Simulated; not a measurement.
**MgO2: rattled cells**

The task, for MgO2: see what random moves of the atoms cost.

Program: an electronic-structure code. Level of theory: DFT PBEsol, scalar-relativistic, plane waves, PAW. These are calculated values, not measurements.

2 further runs of the same task are left out: 2 that didn't finish. Runs told in other sessions of the task aren't counted.

### 1 The starting structure

Symmetry: R-3m, No. 166, trigonal system. Conventional cell: a = 3.210 Å, b = 3.210 Å, c = 10.482 Å, α = 90.00°, β = 90.00°, γ = 120.00°. Mg (site symmetry -3m) has 6 O at 2.11 Å in its first shell of neighbours. O (site symmetry 3m) is surrounded by 1 O at 1.49 Å and 3 Mg at 2.11 Å.

Structure file:

```
CELL_PARAMETERS angstrom
-3.20952 -1.85302 3.49398
3.20952 -1.85302 3.49398
0.00000 3.70604 3.49398
ATOMIC_POSITIONS crystal
Mg 0.00000 0.00000 0.00000
Mg 0.50000 0.50000 0.00000
Mg 0.50000 0.00000 0.50000
Mg 0.00000 0.50000 0.50000
O 0.42879 0.42879 0.42879
O 0.92879 0.92879 0.42879
O 0.92879 0.42879 0.92879
O 0.42879 0.92879 0.92879
O 0.57121 0.57121 0.57121
O 0.07121 0.07121 0.57121
O 0.07121 0.57121 0.07121
O 0.57121 0.07121 0.07121
```

It goes back to an entry of the Materials Project, which need not be the stable form.

The cell is taken as given, not relaxed at this level.

### 2 The reference cell

The cell is repeated 4 times, 12 atoms in all. The reference gives a free energy of -12134.5686 eV, pressure -4.83 GPa, largest force 0.304 eV/Å and gap on the mesh 2.23 eV. It was computed beforehand with the settings of the runs below.

### 3 The scan: rattled cells

All atoms are moved at random with no net shift, in some cells together with a random strain.

### 4 At rms move = 0.394 Å

Contents of input.yaml:

```yaml
crystal:
  lattice:
    - [-3.2513359261, -1.86377472, 3.4894818755]
    - [3.2140122424, -1.8257885881, 3.4753426419]
    - [0.0142351133, 3.737185603, 3.5076685617]
  atoms:
    - { symbol: Mg, position: [0.0522427377, -0.1018251806, -0.0065946643] }
    - { symbol: Mg, position: [0.4727894105, 0.5898067072, 0.0019450795] }
    - { symbol: Mg, position: [0.5815701788, -0.0439487281, 0.5085349494] }
    - { symbol: Mg, position: [0.0507225698, 0.4637518882, 0.4731925343] }
    - { symbol: O, position: [0.3701599601, 0.5126665171, 0.4244667444] }
    - { symbol: O, position: [0.8947046421, 1.0055672539, 0.4116674459] }
    - { symbol: O, position: [0.8930493648, 0.5101033209, 0.891181756] }
    - { symbol: O, position: [0.4316573735, 0.9635542928, 0.9413575663] }
    - { symbol: O, position: [0.5472773941, 0.4932863408, 0.5355287156] }
    - { symbol: O, position: [0.0544110073, 0.0425032131, 0.6100425918] }
    - { symbol: O, position: [0.0700260942, 0.5240967737, 0.1378626197] }
    - { symbol: O, position: [0.5813892671, 0.0404376011, 0.0708146613] }
basis:
  ecutwfc: 420
kpoints:
  mp_grid: { grid: [6, 6, 6] }
hamiltonian:
  xc: pbesol
scf:
  occupations: { method: gaussian, width: 0.05 }
output:
  forces: true
  stress: true
  eigenvalues: true
```

Command:

```
dft run input.yaml --threads 2 --pin off --max-ram 5120MiB --backend cpu --events-out ev --progress --plain --runs-dir out
```

The log of the run (excerpt; [...] marks lines left out):

```text
Warning: RAYON_NUM_THREADS=2 ignored (pool sized by the plan → 2); use --threads N
[...]
Pseudopotentials: kind: paw
Pseudopotential: Mg, paw, valence charge 10, recommended cutoff 420 eV (normal), Mg.paw
Pseudopotential: O, paw, valence charge 6, recommended cutoff 420 eV (normal), O.paw
Functional definition: PBEsol
[...]
Crystal: 12 atoms, lattice volume = 125.974 Å³
Basis set: ecut = 420 eV, 2499 PW (Γ), exchange–correlation on 72×72×72 points (8 copies of the dense FFT grid, shifted against one another)
Bands: 56, of which v1, the nominal top of the filled ones, is band 44 counted from 1 (43 counted from 0)
Symmetry: 1 space group operations
Space group: P1 (ITA 1), of the structure as read, at distance tolerance 5.0e-5 Å
k-points: 112 of 216 (time reversal used)
[...]
SCF iter   1: F=—  HF=-12124.474589 eV  |F-HF|=—  |Δ(HF+E_count)|=         —  Δρ=2.09e-2  dr2=5.86e-1  ethr=1.77e-3  ⟨swp⟩=6.0  Hψ=26246  notcnv=0  defer=100
[...]
SCF iter  11: F=-12124.357933 eV  HF=-12124.357933 eV  |F-HF|=4.42e-8  |Δ(HF+E_count)|=   1.61e-7  Δρ=7.90e-6  dr2=6.32e-8  ethr=1.14e-10  ⟨swp⟩=9.8  Hψ=28598  notcnv=0
[...]
SCF converged after 11 iterations
Free energy (F): -12124.357933 eV
[...]
E sigma→0 (E₀):  -12124.357825 eV
Entropy (-TS):   -0.000216 eV (-0.018 meV/atom)
Fermi energy:    7.420707 eV
[...]
--- Forces (eV/Å), atoms counted from 1 ---
  atom   1  Mg     4.44844840     0.41431020     0.00516392
  atom   2  Mg    -4.98614268     1.29003192    -1.20264030
  atom   3  Mg     4.44482128     3.80808209    -4.20218098
  atom   4  Mg     2.48196601     8.28584338    -1.08978874
  atom   5  O      7.51557327    -4.01666957   -12.34364584
  atom   6  O     -4.72028150    -3.79656474     3.74266738
  atom   7  O      0.37675089     0.44440885     0.57340807
  atom   8  O      2.56730974    -1.75606508    -8.20604908
[...]
--- Stress (GPa, compression-positive) ---
       19.929186       1.484224     -22.731121
        1.484226      14.794619      -3.621003
      -22.731124      -3.621007      36.616340
  P = ⅓ Tr σ = 23.7800 GPa (237.800 kbar)
--- Band table (eV; the first three rows and the last of 112) ---
[...]
```

Run time: 84 s. Hardware: 2 threads of Intel Xeon at 2.50GHz (Skylake/Cascade Lake), shared host; peak memory 0.77 GiB.

### 5 rms move = 0.411 Å

Contents of input.yaml:

```yaml
crystal:
  lattice:
    - [-3.2661129317, -2.075290041, 3.6375441322]
    - [3.453790939, -2.2522550251, 3.7160899208]
    - [-0.0594171682, 3.8346045466, 3.4153878967]
  atoms:
    - { symbol: Mg, position: [-0.0887753776, -0.0501745269, 0.0294168555] }
    - { symbol: Mg, position: [0.4528013042, 0.4781455223, -0.0012177085] }
    - { symbol: Mg, position: [0.5027207896, -0.0534744814, 0.4588411004] }
    - { symbol: Mg, position: [0.0651528893, 0.5677562886, 0.3709104586] }
    - { symbol: O, position: [0.479166586, 0.4634009644, 0.4748766753] }
    - { symbol: O, position: [0.9756043433, 0.9377046968, 0.3780075074] }
    - { symbol: O, position: [0.8718766793, 0.4113738619, 0.9052620641] }
    - { symbol: O, position: [0.4415585505, 0.9617171232, 0.9447618894] }
    - { symbol: O, position: [0.5376251819, 0.514675546, 0.615552327] }
    - { symbol: O, position: [0.1187445131, 0.0514582743, 0.627782498] }
    - { symbol: O, position: [0.0932534444, 0.5817508882, 0.0886047467] }
    - { symbol: O, position: [0.5502710961, 0.1356658426, 0.1072015862] }
basis:
  ecutwfc: 420
kpoints:
  mp_grid: { grid: [6, 6, 6] }
hamiltonian:
  xc: pbesol
scf:
  occupations: { method: gaussian, width: 0.05 }
output:
  forces: true
  stress: true
  eigenvalues: true
```

Command:

```
dft run input.yaml --threads 2 --pin off --max-ram 5120MiB --backend cpu --events-out ev --progress --plain --runs-dir out
```

The log of the run (excerpt; [...] marks lines left out):

```text
Warning: RAYON_NUM_THREADS=2 ignored (pool sized by the plan → 2); use --threads N
[...]
Pseudopotentials: kind: paw
Pseudopotential: Mg, paw, valence charge 10, recommended cutoff 420 eV (normal), Mg.paw
Pseudopotential: O, paw, valence charge 6, recommended cutoff 420 eV (normal), O.paw
Functional definition: PBEsol
[...]
Crystal: 12 atoms, lattice volume = 144.292 Å³
Basis set: ecut = 420 eV, 2823 PW (Γ), exchange–correlation on 72×80×72 points (8 copies of the dense FFT grid, shifted against one another)
Bands: 56, of which v1, the nominal top of the filled ones, is band 44 counted from 1 (43 counted from 0)
Symmetry: 1 space group operations
Space group: P1 (ITA 1), of the structure as read, at distance tolerance 5.2e-5 Å
k-points: 112 of 216 (time reversal used)
[...]
SCF converged after 15 iterations
Free energy (F): -12114.226066 eV
[...]
E sigma→0 (E₀):  -12114.221523 eV
Entropy (-TS):   -0.009086 eV (-0.757 meV/atom)
Fermi energy:    5.855372 eV
[...]
--- Forces (eV/Å), atoms counted from 1 ---
  atom   1  Mg    -0.15236444    -3.96950368    -0.14226595
  atom   2  Mg    -1.05446238    -1.49826522     1.70051609
  atom   3  Mg     1.28514767     1.04470634     1.29418717
  atom   4  Mg     0.36882062    19.44468740    11.94669615
  atom   5  O      1.27685083   -22.02336269   -66.59074502
  atom   6  O     -0.14961391     2.38143628     0.99216641
  atom   7  O      0.80276934    -0.54583225    -0.96007869
  atom   8  O     -0.28055542    -0.11983361     0.47259843
[...]
--- Stress (GPa, compression-positive) ---
       -2.324133       1.191024       0.499003
        1.191046      28.148668      39.307613
        0.499016      39.307667      72.853572
  P = ⅓ Tr σ = 32.8927 GPa (328.927 kbar)
--- Band table (eV; the first three rows and the last of 112) ---
[...]
```

It took 1.7 min on 2 threads of Intel Xeon at 2.50GHz (Skylake/Cascade Lake), shared host; peak memory 0.84 GiB.

### 6 A further run, with the input changed

Edit input.yaml of step 5 so:

```diff
@@ -23,8 +23,9 @@
 hamiltonian:
-  xc: pbesol
+  xc: lda+u
 scf:
   occupations: { method: gaussian, width: 0.05 }
+  max_iter: 75
 output:
   forces: true
+  eigenvalues: true
   stress: true
-  eigenvalues: true
```

Command:

```
dft run input.yaml --threads 2 --pin off --max-ram 5120MiB --backend cpu --events-out ev --progress --plain --runs-dir out
```

The log of the run:

```text
Error: YAML parse error: error: line 24 column 7: hamiltonian.xc: unknown variant `lda+u`, expected one of `lda`, `lda-pw`, `pw92`, `pbe`, `pbesol`, `rpbe`, `revpbe`, `blyp`, `pbe0`, `revpbe0`, `b3lyp`, `b3lyp5`, `hse06`, `wpbeh`, `hiss`, `lc_wpbe`, `cam_b3lyp`, `hf`, `r2scan`, `r2scanh`, `r2scan0`, `r2scan50`
  --> <input>:24:7
   |
22 |   mp_grid: { grid: [6, 6, 6] }
23 | hamiltonian:
24 |   xc: lda+u
   |       ^ hamiltonian.xc: unknown variant `lda+u`, expected one of `lda`, `lda-pw`, `pw92`, `pbe`, `pbesol`, `rpbe`, `revpbe`, `blyp`, `pbe0`, `revpbe0`, `b3lyp`, `b3lyp5`, `hse06`, `wpbeh`, `hiss`, `lc_wpbe`, `cam_b3lyp`, `hf`, `r2scan`, `r2scanh`, `r2scan0`, `r2scan50`
25 | scf:
26 |   occupations: { method: gaussian, width: 0.05 }
   |
```

It took 0.05 s on 2 threads of Intel Xeon at 2.50GHz (Skylake/Cascade Lake), shared host; peak memory 0.026 GiB.

### 7 Why it ended so

The run ended at the input check. The line that matters: «line 24 column 7: hamiltonian.xc: unknown variant `lda+u`, expected one of `lda`, `lda-pw`, `pw92`, `pbe`, `pbesol`, `rpbe`, `revpbe`, `blyp`, ...»

Look at the input: hamiltonian.xc is lda+u. No functional of that name is defined in this program.

What to do: set hamiltonian.xc to pbesol. Any name on the list would pass the check; a listed functional of a like name need not be the same functional.

(Part 1 of 2 ends here.)
